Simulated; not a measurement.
**BGe+ (singlet): correlated methods under varied settings at distance Ge1–B2 = 2.564 Å**

Aim: run BGe+ (singlet) at one geometry under a spread of methods and options, and see what each costs and gives.

Method: the settings change from run to run; program: unnamed code, Gaussian basis.

25 further runs of the same task are left out: 18 that didn't finish, 7 set aside as unsound or not needed.

**1. The geometry**

The geometry derives from a PBE0/def2-TZVP stationary point (not a proven minimum). One bond is set to the value named and the two fragments are kept rigid. No spin-orbit coupling is included. The filled d shell of Ge may be among the frozen orbitals whatever the setting's name suggests; the logs give the count.

2 atoms, charge 1, spin multiplicity 1.

Atoms are counted from 1 here; the program's logs count them from 0.

No contacts short enough for the rule that draws bonds.

**2. MP2 on UHF/cc-pVDZ**

File in.yaml:

```yaml
crystal:
  periodic: [false, false, false]
  atoms:
    - {symbol: Ge, position_ang: [0.000000, 0.000000, 0.000000]}
    - {symbol: B, position_ang: [0.000000, 0.000000, 2.564000]}
basis:
  gaussian: {orbitals: cc-pVDZ, fitting: {mean_field: def2-universal-jkfit}}
total_charge: 1
magnetization: {spin_polarized: true, initial_magnetization: 0}
correlation: {method: mp2, electrons: valence}
```

On the command line:

```
$ dft run in.yaml --threads 1 --pin off --events-out ev --progress --plain --max-ram 2393MiB
```

Log:

```text
Functional definition: HF
  name "HF"
  cite "Fock, Z. Phys. 61, 126 (1930) doi:10.1007/BF01340294"
  parent pbe
  exchange = exact_x
  correlation = 0
341 factors; integrals over basis functions are off by at most 4.0e-2 eV
mean field evaluation 1: about -57131.7843 eV, gradient 4.4e0 eV
mean field evaluation 2: about -57132.0087 eV, gradient 1.2e0 eV
mean field evaluation 4: about -57132.0313 eV, gradient 9.2e-2 eV
mean field evaluation 8: about -57132.1723 eV, gradient 8.9e-1 eV
mean field evaluation 16: about -57132.6942 eV, gradient 1.5e0 eV
mean field evaluation 32: about -57132.3105 eV, gradient 9.4e-1 eV
mean field evaluation 64: about -57130.4370 eV, gradient 2.0e-1 eV
mean field evaluation 96: about -57132.5077 eV, gradient 5.0e0 eV
mean field evaluation 128: about -57132.5246 eV, gradient 3.3e0 eV
mean field evaluation 160: about -57132.3729 eV, gradient 1.2e0 eV
mean field evaluation 192: about -57132.0315 eV, gradient 7.3e-6 eV
mean field -57132.94736780 eV, -2099.5970896639 hartree, gradient 2.4e-6 eV, S^2 1.062475; 24 other end points of the search recorded, 0 dependent functions left out
10 core orbitals not correlated: weight in the atoms' cores, before any rotation towards them, 1.000 or more for the frozen orbitals, at most 0.000 for the correlated occupied ones
reference -57132.94736780 eV, -2099.5970896639 hartree; 8, 8 occupied and 23, 23 virtual orbitals, 341 factors
second order -2.40631097 eV of doubles, -0.00000000 eV of singles
Total energy: -57135.35367877 eV, -2099.6855199611 hartree
```

Run time: 3.3 s. Hardware: 1 thread of Arm Neoverse V2, shared host.

From the report: ⟨S²⟩ of the determinant 1.062 (pure singlet: 0.00). The determinant is far from a pure spin state, so its energy mixes those of several spin states (harmless only where they are near-degenerate, as at dissociation).

**3. NEVPT4(SD)(4,4)/6-31G**

File in.yaml:

```yaml
crystal:
  periodic: [false, false, false]
  atoms:
    - {symbol: Ge, position_ang: [0.000000, 0.000000, 0.000000]}
    - {symbol: B, position_ang: [0.000000, 0.000000, 2.564000]}
basis:
  gaussian: {orbitals: 6-31G}
total_charge: 1
correlation: {method: fic_nevpt4_sd, electrons: valence, active_space: {window: {electrons: 4, orbitals: 4}, states: [{multiplicity: 1, weights: [0.5, 0.5, 0.5]}, {multiplicity: 3, weights: [1]}]}}
```

Same command.

Log:

```text
Functional definition: HF
  name "HF"
  cite "Fock, Z. Phys. 61, 126 (1930) doi:10.1007/BF01340294"
  parent pbe
  exchange = exact_x
  correlation = 0
612 factors; integrals over basis functions are off by at most 8.2e-8 eV
mean field evaluation 1: about -57123.4612 eV, gradient 5.8e0 eV
mean field evaluation 2: about -57123.4737 eV, gradient 5.8e0 eV
mean field evaluation 4: about -57123.6091 eV, gradient 6.6e-1 eV
mean field evaluation 8: about -57123.6107 eV, gradient 6.1e-4 eV
mean field evaluation 16: about -57118.1762 eV, gradient 2.7e1 eV
mean field evaluation 32: about -57122.1421 eV, gradient 2.4e-6 eV
mean field evaluation 64: about -57122.1421 eV, gradient 5.3e-4 eV
mean field -57123.61073231 eV, -2099.2539746383 hartree, gradient 4.9e-6 eV, S^2 0.000000; 7 other end points of the search recorded, 0 dependent functions left out; unrestricted orbitals would lower it
reference -57123.61073231 eV, -2099.2539746383 hartree; 18, 18 occupied and 20, 20 virtual orbitals, 612 factors
state -57124.16947118 eV, -2099.2745079132 hartree
state -57124.03112477 eV, -2099.2694237763 hartree
state -57123.30670520 eV, -2099.2428018482 hartree
state -57124.16947118 eV, -2099.2745079132 hartree; corrected -57130.27494679 eV, -2099.4988800032 hartree
state -57124.03112477 eV, -2099.2694237763 hartree; corrected -57130.27834995 eV, -2099.4990050671 hartree
state -57123.30670520 eV, -2099.2428018482 hartree; corrected -57130.28669906 eV, -2099.4993118914 hartree
state -57124.73592432 eV, -2099.2953246822 hartree
state -57124.73592432 eV, -2099.2953246822 hartree; corrected -57130.70618158 eV, -2099.5147275894 hartree
Total energy: -57130.45047179 eV, -2099.5053304281 hartree
```

Wall time 2 s (1 thread of Arm Neoverse V2, shared host).

From the report: 16 determinants; active occupations (of the averaged states) 1.96, 1.20, 0.61, 0.23.

**4. MRCISD+Q(relaxed)(2,4)/6-31G**

File in.yaml:

```yaml
crystal:
  periodic: [false, false, false]
  atoms:
    - {symbol: Ge, position_ang: [0.000000, 0.000000, 0.000000]}
    - {symbol: B, position_ang: [0.000000, 0.000000, 2.564000]}
basis:
  gaussian: {orbitals: 6-31G}
total_charge: 1
correlation: {method: fic_mrcisd_q_relaxed, electrons: outside_noble_gas, active_space: {window: {electrons: 2, orbitals: 4}, states: [{multiplicity: 1, weights: [1, 1]}], root: 0}}
```

Same command.

Log:

```text
Functional definition: HF
  name "HF"
  cite "Fock, Z. Phys. 61, 126 (1930) doi:10.1007/BF01340294"
  parent pbe
  exchange = exact_x
  correlation = 0
612 factors; integrals over basis functions are off by at most 8.2e-8 eV
mean field evaluation 1: about -57123.4612 eV, gradient 5.8e0 eV
mean field evaluation 2: about -57123.4737 eV, gradient 5.8e0 eV
mean field evaluation 4: about -57123.6091 eV, gradient 6.6e-1 eV
mean field evaluation 8: about -57123.6107 eV, gradient 6.1e-4 eV
mean field evaluation 16: about -57118.1762 eV, gradient 2.7e1 eV
mean field evaluation 32: about -57122.1421 eV, gradient 2.4e-6 eV
mean field evaluation 64: about -57122.1421 eV, gradient 5.3e-4 eV
mean field -57123.61073231 eV, -2099.2539746383 hartree, gradient 4.9e-6 eV, S^2 0.000000; 7 other end points of the search recorded, 0 dependent functions left out; unrestricted orbitals would lower it
reference -57123.61073231 eV, -2099.2539746383 hartree; 18, 18 occupied and 20, 20 virtual orbitals, 612 factors
state -57124.33143781 eV, -2099.2804600771 hartree
state -57124.25266008 eV, -2099.2775650488 hartree
contracted CI cycle   1: correlation 0.00000000 eV, 0.0000000000 hartree, residual 7.77e0 eV
contracted CI cycle   2: correlation -1.87919049 eV, -0.0690589768 hartree, residual 2.36e0 eV
contracted CI cycle   3: correlation -2.01893839 eV, -0.0741946174 hartree, residual 1.01e0 eV
contracted CI cycle   4: correlation -2.05074360 eV, -0.0753634372 hartree, residual 4.00e-1 eV
contracted CI cycle   5: correlation -2.05569676 eV, -0.0755454627 hartree, residual 1.68e-1 eV
contracted CI cycle   6: correlation -2.05660218 eV, -0.0755787362 hartree, residual 6.82e-2 eV
contracted CI cycle   7: correlation -2.05672060 eV, -0.0755830878 hartree, residual 2.41e-2 eV
contracted CI cycle   8: correlation -2.05673788 eV, -0.0755837229 hartree, residual 1.14e-2 eV
contracted CI cycle   9: correlation -2.05674208 eV, -0.0755838775 hartree, residual 4.73e-3 eV
contracted CI cycle  10: correlation -2.05674279 eV, -0.0755839033 hartree, residual 2.01e-3 eV
contracted CI cycle  11: correlation -2.05674291 eV, -0.0755839077 hartree, residual 8.65e-4 eV
state -57124.33143781 eV, -2099.2804600771 hartree; corrected -57126.58667587 eV, -2099.3633385470 hartree
contracted CI cycle   1: correlation 0.00000000 eV, 0.0000000000 hartree, residual 7.83e0 eV
contracted CI cycle   2: correlation -1.93212231 eV, -0.0710041852 hartree, residual 2.57e0 eV
contracted CI cycle   3: correlation -2.10059206 eV, -0.0771953345 hartree, residual 9.85e-1 eV
contracted CI cycle   4: correlation -2.13038913 eV, -0.0782903564 hartree, residual 4.53e-1 eV
contracted CI cycle   5: correlation -2.13627654 eV, -0.0785067150 hartree, residual 2.35e-1 eV
contracted CI cycle   6: correlation -2.13837138 eV, -0.0785836986 hartree, residual 1.49e-1 eV
contracted CI cycle   7: correlation -2.13923661 eV, -0.0786154956 hartree, residual 9.72e-2 eV
contracted CI cycle   8: correlation -2.13970146 eV, -0.0786325783 hartree, residual 8.21e-2 eV
contracted CI cycle   9: correlation -2.14001365 eV, -0.0786440513 hartree, residual 6.73e-2 eV
contracted CI cycle  10: correlation -2.14020749 eV, -0.0786511746 hartree, residual 4.86e-2 eV
contracted CI cycle  11: correlation -2.14029915 eV, -0.0786545430 hartree, residual 2.81e-2 eV
contracted CI cycle  12: correlation -2.14032733 eV, -0.0786555786 hartree, residual 1.49e-2 eV
contracted CI cycle  13: correlation -2.14033547 eV, -0.0786558777 hartree, residual 7.91e-3 eV
contracted CI cycle  14: correlation -2.14033782 eV, -0.0786559643 hartree, residual 4.67e-3 eV
contracted CI cycle  15: correlation -2.14033869 eV, -0.0786559962 hartree, residual 2.73e-3 eV
contracted CI cycle  16: correlation -2.14033897 eV, -0.0786560062 hartree, residual 1.56e-3 eV
contracted CI cycle  17: correlation -2.14033904 eV, -0.0786560090 hartree, residual 8.66e-4 eV
contracted CI cycle  18: correlation -2.14033906 eV, -0.0786560097 hartree, residual 3.41e-4 eV
state -57124.25266008 eV, -2099.2775650488 hartree; corrected -57126.62159746 eV, -2099.3646218918 hartree
Total energy: -57126.58667587 eV, -2099.3633385470 hartree
```

Run time: 3.9 s. Hardware: 1 thread of Arm Neoverse V2, shared host.

From the report: 8 determinants; active occupations (of the averaged states) 1.38, 0.51, 0.10, 0.02.

**5. CISD/cc-pVDZ**

File in.yaml:

```yaml
crystal:
  periodic: [false, false, false]
  atoms:
    - {symbol: Ge, position_ang: [0.000000, 0.000000, 0.000000]}
    - {symbol: B, position_ang: [0.000000, 0.000000, 2.564000]}
basis:
  gaussian: {orbitals: cc-pVDZ, point_charges: [{charge: -0.50, position_ang: [3.258, 0.453, 0.841]}]}
total_charge: 1
correlation: {active_space: {ras: {orbitals: [3, 0, 23], electrons: 6, max_holes: 2, max_particles: 2}, fixed_orbitals: true}}
accuracy: high
output: {forces: true}
```

Launched as before.

Log:

```text
Functional definition: HF
  name "HF"
  cite "Fock, Z. Phys. 61, 126 (1930) doi:10.1007/BF01340294"
  parent pbe
  exchange = exact_x
  correlation = 0
770 factors; integrals over basis functions are off by at most 4.4e-9 eV
mean field evaluation 1: about -57134.0111 eV, gradient 6.4e0 eV
mean field evaluation 2: about -57134.0407 eV, gradient 6.4e0 eV
mean field evaluation 4: about -57134.3053 eV, gradient 6.1e-1 eV
mean field evaluation 8: about -57134.3096 eV, gradient 3.0e-3 eV
mean field evaluation 16: about -57107.1272 eV, gradient 2.7e1 eV
mean field evaluation 32: about -57134.2714 eV, gradient 1.5e0 eV
mean field evaluation 64: about -57134.3094 eV, gradient 1.7e-1 eV
mean field -57134.30956936 eV, -2099.6471496482 hartree, gradient 2.5e-8 eV, S^2 0.000000; 7 other end points of the search recorded, 0 dependent functions left out
reference -57134.30956936 eV, -2099.6471496482 hartree; 18, 18 occupied and 23, 23 virtual orbitals, 770 factors
state -57137.82230320 eV, -2099.7762402357 hartree
the calculation of the forces begins
Total energy: -57137.82230320 eV, -2099.7762402357 hartree
Atom 0 at     0.000000     0.000000     0.000000 Å, force     0.590476     0.082101     0.213119 eV/Å
Atom 1 at     0.000000     0.000000     2.564000 Å, force     0.115278     0.016029    -0.121662 eV/Å
Dipole moment:     0.135677     0.018865     0.205213 e Å
```

It took 1.7 s on 1 thread of Arm Neoverse V2, shared host.

From the report: 6,418 determinants.

**6. CCSD(T) on RHF/def2-mTZVP**

File in.yaml:

```yaml
crystal:
  periodic: [false, false, false]
  atoms:
    - {symbol: Ge, position_ang: [0.000000, 0.000000, 0.000000]}
    - {symbol: B, position_ang: [0.000000, 0.000000, 2.564000]}
basis:
  gaussian: {orbitals: def2-mTZVP, point_charges: [{charge: -0.50, position_ang: [3.257, 0.406, 0.553]}]}
total_charge: 1
magnetization: {spin_polarized: false}
correlation: {method: ccsd_t, electrons: valence}
output: {forces: true}
```

The command is unchanged.

Log:

```text
Functional definition: HF
  name "HF"
  cite "Fock, Z. Phys. 61, 126 (1930) doi:10.1007/BF01340294"
  parent pbe
  exchange = exact_x
  correlation = 0
511 factors; integrals over basis functions are off by at most 4.2e-4 eV
mean field evaluation 1: about -57134.7597 eV, gradient 8.5e0 eV
mean field evaluation 2: about -57134.7602 eV, gradient 8.5e0 eV
mean field evaluation 4: about -57135.1157 eV, gradient 8.8e-1 eV
mean field evaluation 8: about -57135.1211 eV, gradient 2.6e-4 eV
mean field evaluation 16: about -57135.1206 eV, gradient 3.5e-1 eV
mean field evaluation 32: about -57133.4024 eV, gradient 2.8e-1 eV
mean field evaluation 64: about -57108.1873 eV, gradient 2.7e1 eV
mean field evaluation 96: about -57133.3972 eV, gradient 2.7e-1 eV
mean field evaluation 128: about -57133.3903 eV, gradient 2.7e0 eV
mean field evaluation 160: about -57132.9540 eV, gradient 1.5e-3 eV
mean field evaluation 192: about -57111.4728 eV, gradient 1.1e1 eV
mean field evaluation 224: about -57132.9540 eV, gradient 2.1e-4 eV
mean field -57135.12107844 eV, -2099.6769720567 hartree, gradient 4.0e-6 eV, S^2 0.000000; 9 other end points of the search recorded, 0 dependent functions left out; unrestricted orbitals would lower it
determinant -57135.12107844 eV, -2099.6769720567 hartree, with singles and doubles -57141.88889973 eV, -2099.9256849018 hartree
determinant -57133.39854136 eV, -2099.6136699866 hartree, with singles and doubles -57140.89578946 eV, -2099.8891887724 hartree
determinant -57132.95396611 eV, -2099.5973321473 hartree, with singles and doubles -57140.55009810 eV, -2099.8764848491 hartree
10 core orbitals not correlated: weight in the atoms' cores, before any rotation towards them, 1.000 or more for the frozen orbitals, at most 0.000 for the correlated occupied ones
reference -57135.12107844 eV, -2099.6769720567 hartree; 8, 8 occupied and 37, 37 virtual orbitals, 511 factors
second order -5.82909152 eV of doubles, -0.00000000 eV of singles
cycle   1  -6.76651992 eV  change    1.3e-3 eV  update   2.8e-3
cycle   2  -6.76684973 eV  change   -3.3e-4 eV  update   2.4e-3
cycle   3  -6.76625780 eV  change    5.9e-4 eV  update   1.6e-3
cycle   4  -6.76660462 eV  change   -3.5e-4 eV  update   5.3e-4
cycle   5  -6.76775942 eV  change   -1.2e-3 eV  update   2.8e-4
cycle   6  -6.76809577 eV  change   -3.4e-4 eV  update   2.2e-4
cycle   7  -6.76796564 eV  change    1.3e-4 eV  update   1.9e-4
cycle   8  -6.76785818 eV  change    1.1e-4 eV  update   1.2e-4
cycle   9  -6.76784683 eV  change    1.1e-5 eV  update   7.8e-5
cycle  10  -6.76790076 eV  change   -5.4e-5 eV  update   5.5e-5
cycle  11  -6.76792370 eV  change   -2.3e-5 eV  update   3.7e-5
cycle  12  -6.76790937 eV  change    1.4e-5 eV  update   1.9e-5
cycle  13  -6.76790248 eV  change    6.9e-6 eV  update   9.1e-6
cycle  14  -6.76789749 eV  change    5.0e-6 eV  update   4.1e-6
cycle  15  -6.76790106 eV  change   -3.6e-6 eV  update   2.3e-6
cycle  16  -6.76790053 eV  change    5.3e-7 eV  update   1.4e-6
cycle  17  -6.76789877 eV  change    1.8e-6 eV  update   9.2e-7
cycle  18  -6.76789829 eV  change    4.8e-7 eV  update   5.1e-7
perturbative correction -0.22766330 eV, -0.0083664719 hartree
the calculation of the forces begins
Total energy: -57142.11664003 eV, -2099.9340542032 hartree
Atom 0 at     0.000000     0.000000     0.000000 Å, force     0.616152     0.076806     0.274915 eV/Å
Atom 1 at     0.000000     0.000000     2.564000 Å, force     0.111584     0.013909    -0.239195 eV/Å
Dipole moment:     0.134683     0.016789     0.233442 e Å
```

Run time: 4.7 s. Hardware: 1 thread of Arm Neoverse V2, shared host.

From the report: correlation -6.9956 eV; T1 0.014; largest double amplitude 0.14.

**7. BCCD/cc-pVDZ**

File in.yaml:

```yaml
crystal:
  periodic: [false, false, false]
  atoms:
    - {symbol: Ge, position_ang: [0.000000, 0.000000, 0.000000]}
    - {symbol: B, position_ang: [0.000000, 0.000000, 2.564000]}
basis:
  gaussian: {orbitals: cc-pVDZ, fitting: {mean_field: def2-universal-jkfit}}
total_charge: 1
magnetization: {spin_polarized: false}
hamiltonian: {xc: {name: B3LYP}}
correlation: {method: bccd, electrons: outside_noble_gas}
output: {forces: true}
```

The command is unchanged.

Log:

```text
Functional definition: B3LYP
  name "B3LYP"
  cite "Stephens, Devlin, Chabalowski & Frisch, J. Phys. Chem. 98, 11623 (1994) doi:10.1021/j100096a001"
  cite "Becke, Phys. Rev. A 38, 3098 (1988) doi:10.1103/PhysRevA.38.3098"
  cite "Lee, Yang & Parr, Phys. Rev. B 37, 785 (1988) doi:10.1103/PhysRevB.37.785"
  cite "Vosko, Wilk & Nusair, Can. J. Phys. 58, 1200 (1980) doi:10.1139/p80-159"
  parameter a0 = 0.2
  parameter ax = 0.72
  parameter ac = 0.81
  exchange = (1 - a0 - ax)*slater_x + ax*b88_x + a0*exact_x
  correlation = (1 - ac)*vwn_rpa_c + ac*lyp_c
341 factors; integrals over basis functions are off by at most 4.0e-2 eV
mean field evaluation 1: about -57179.9040 eV, gradient 1.4e1 eV
mean field evaluation 2: about -57179.9039 eV, gradient 1.4e1 eV
mean field evaluation 4: about -57181.0539 eV, gradient 2.5e0 eV
mean field evaluation 8: about -57181.0854 eV, gradient 4.4e-2 eV
mean field evaluation 16: about -57177.2934 eV, gradient 1.8e1 eV
mean field evaluation 32: about -57180.1847 eV, gradient 1.2e0 eV
mean field evaluation 64: about -57180.0787 eV, gradient 9.1e-3 eV
mean field -57181.08539604 eV, -2101.3661295728 hartree, gradient 2.1e-6 eV, S^2 0.000000; 8 other end points of the search recorded, 0 dependent functions left out; unrestricted orbitals would lower it
unrestricted determinant -57132.94736779 eV, -2099.5970896638 hartree, S^2 1.0625
15 core orbitals not correlated: weight in the atoms' cores, before any rotation towards them, 1.000 or more for the frozen orbitals, at most 0.000 for the correlated occupied ones
reference -57131.65624546 eV, -2099.5496417933 hartree; 3, 3 occupied and 23, 23 virtual orbitals, 341 factors
second order -2.76143364 eV of doubles, -0.15217451 eV of singles
cycle   1  -3.56300897 eV  change   -6.5e-1 eV  update   9.0e-2
cycle   2  -3.95035297 eV  change   -3.9e-1 eV  update   4.4e-2
cycle   3  -4.00931643 eV  change   -5.9e-2 eV  update   1.6e-2
cycle   4  -4.01905959 eV  change   -9.7e-3 eV  update   8.8e-3
cycle   5  -4.02333375 eV  change   -4.3e-3 eV  update   5.3e-3
cycle   6  -4.02277148 eV  change    5.6e-4 eV  update   3.6e-3
cycle   7  -4.02398335 eV  change   -1.2e-3 eV  update   1.8e-3
cycle   8  -4.02513628 eV  change   -1.2e-3 eV  update   6.8e-4
cycle   9  -4.02481997 eV  change    3.2e-4 eV  update   2.7e-4
cycle  10  -4.02489510 eV  change   -7.5e-5 eV  update   1.2e-4
cycle  11  -4.02490488 eV  change   -9.8e-6 eV  update   5.1e-5
cycle  12  -4.02491850 eV  change   -1.4e-5 eV  update   1.5e-5
cycle  13  -4.02491512 eV  change    3.4e-6 eV  update   6.4e-6
cycle  14  -4.02490677 eV  change    8.3e-6 eV  update   3.1e-6
cycle  15  -4.02490729 eV  change   -5.2e-7 eV  update   1.1e-6
cycle  16  -4.02490867 eV  change   -1.4e-6 eV  update   4.7e-7
cycle  17  -4.02490920 eV  change   -5.3e-7 eV  update   2.0e-7
cycle  18  -4.02490912 eV  change    7.0e-8 eV  update   1.3e-7
the calculation of the forces begins
Total energy: -57135.68115459 eV, -2099.6975544754 hartree
Atom 0 at     0.000000     0.000000     0.000000 Å, force    -0.000000    -0.000000    -0.110395 eV/Å
Atom 1 at     0.000000     0.000000     2.564000 Å, force    -0.000000     0.000000     0.110395 eV/Å
Dipole moment:     0.000000    -0.000000     0.241807 e Å
```

Wall time 3.2 s (1 thread of Arm Neoverse V2, shared host).

From the report: correlation -4.0249 eV; largest double amplitude 0.15.

[end of part 1 of 2]
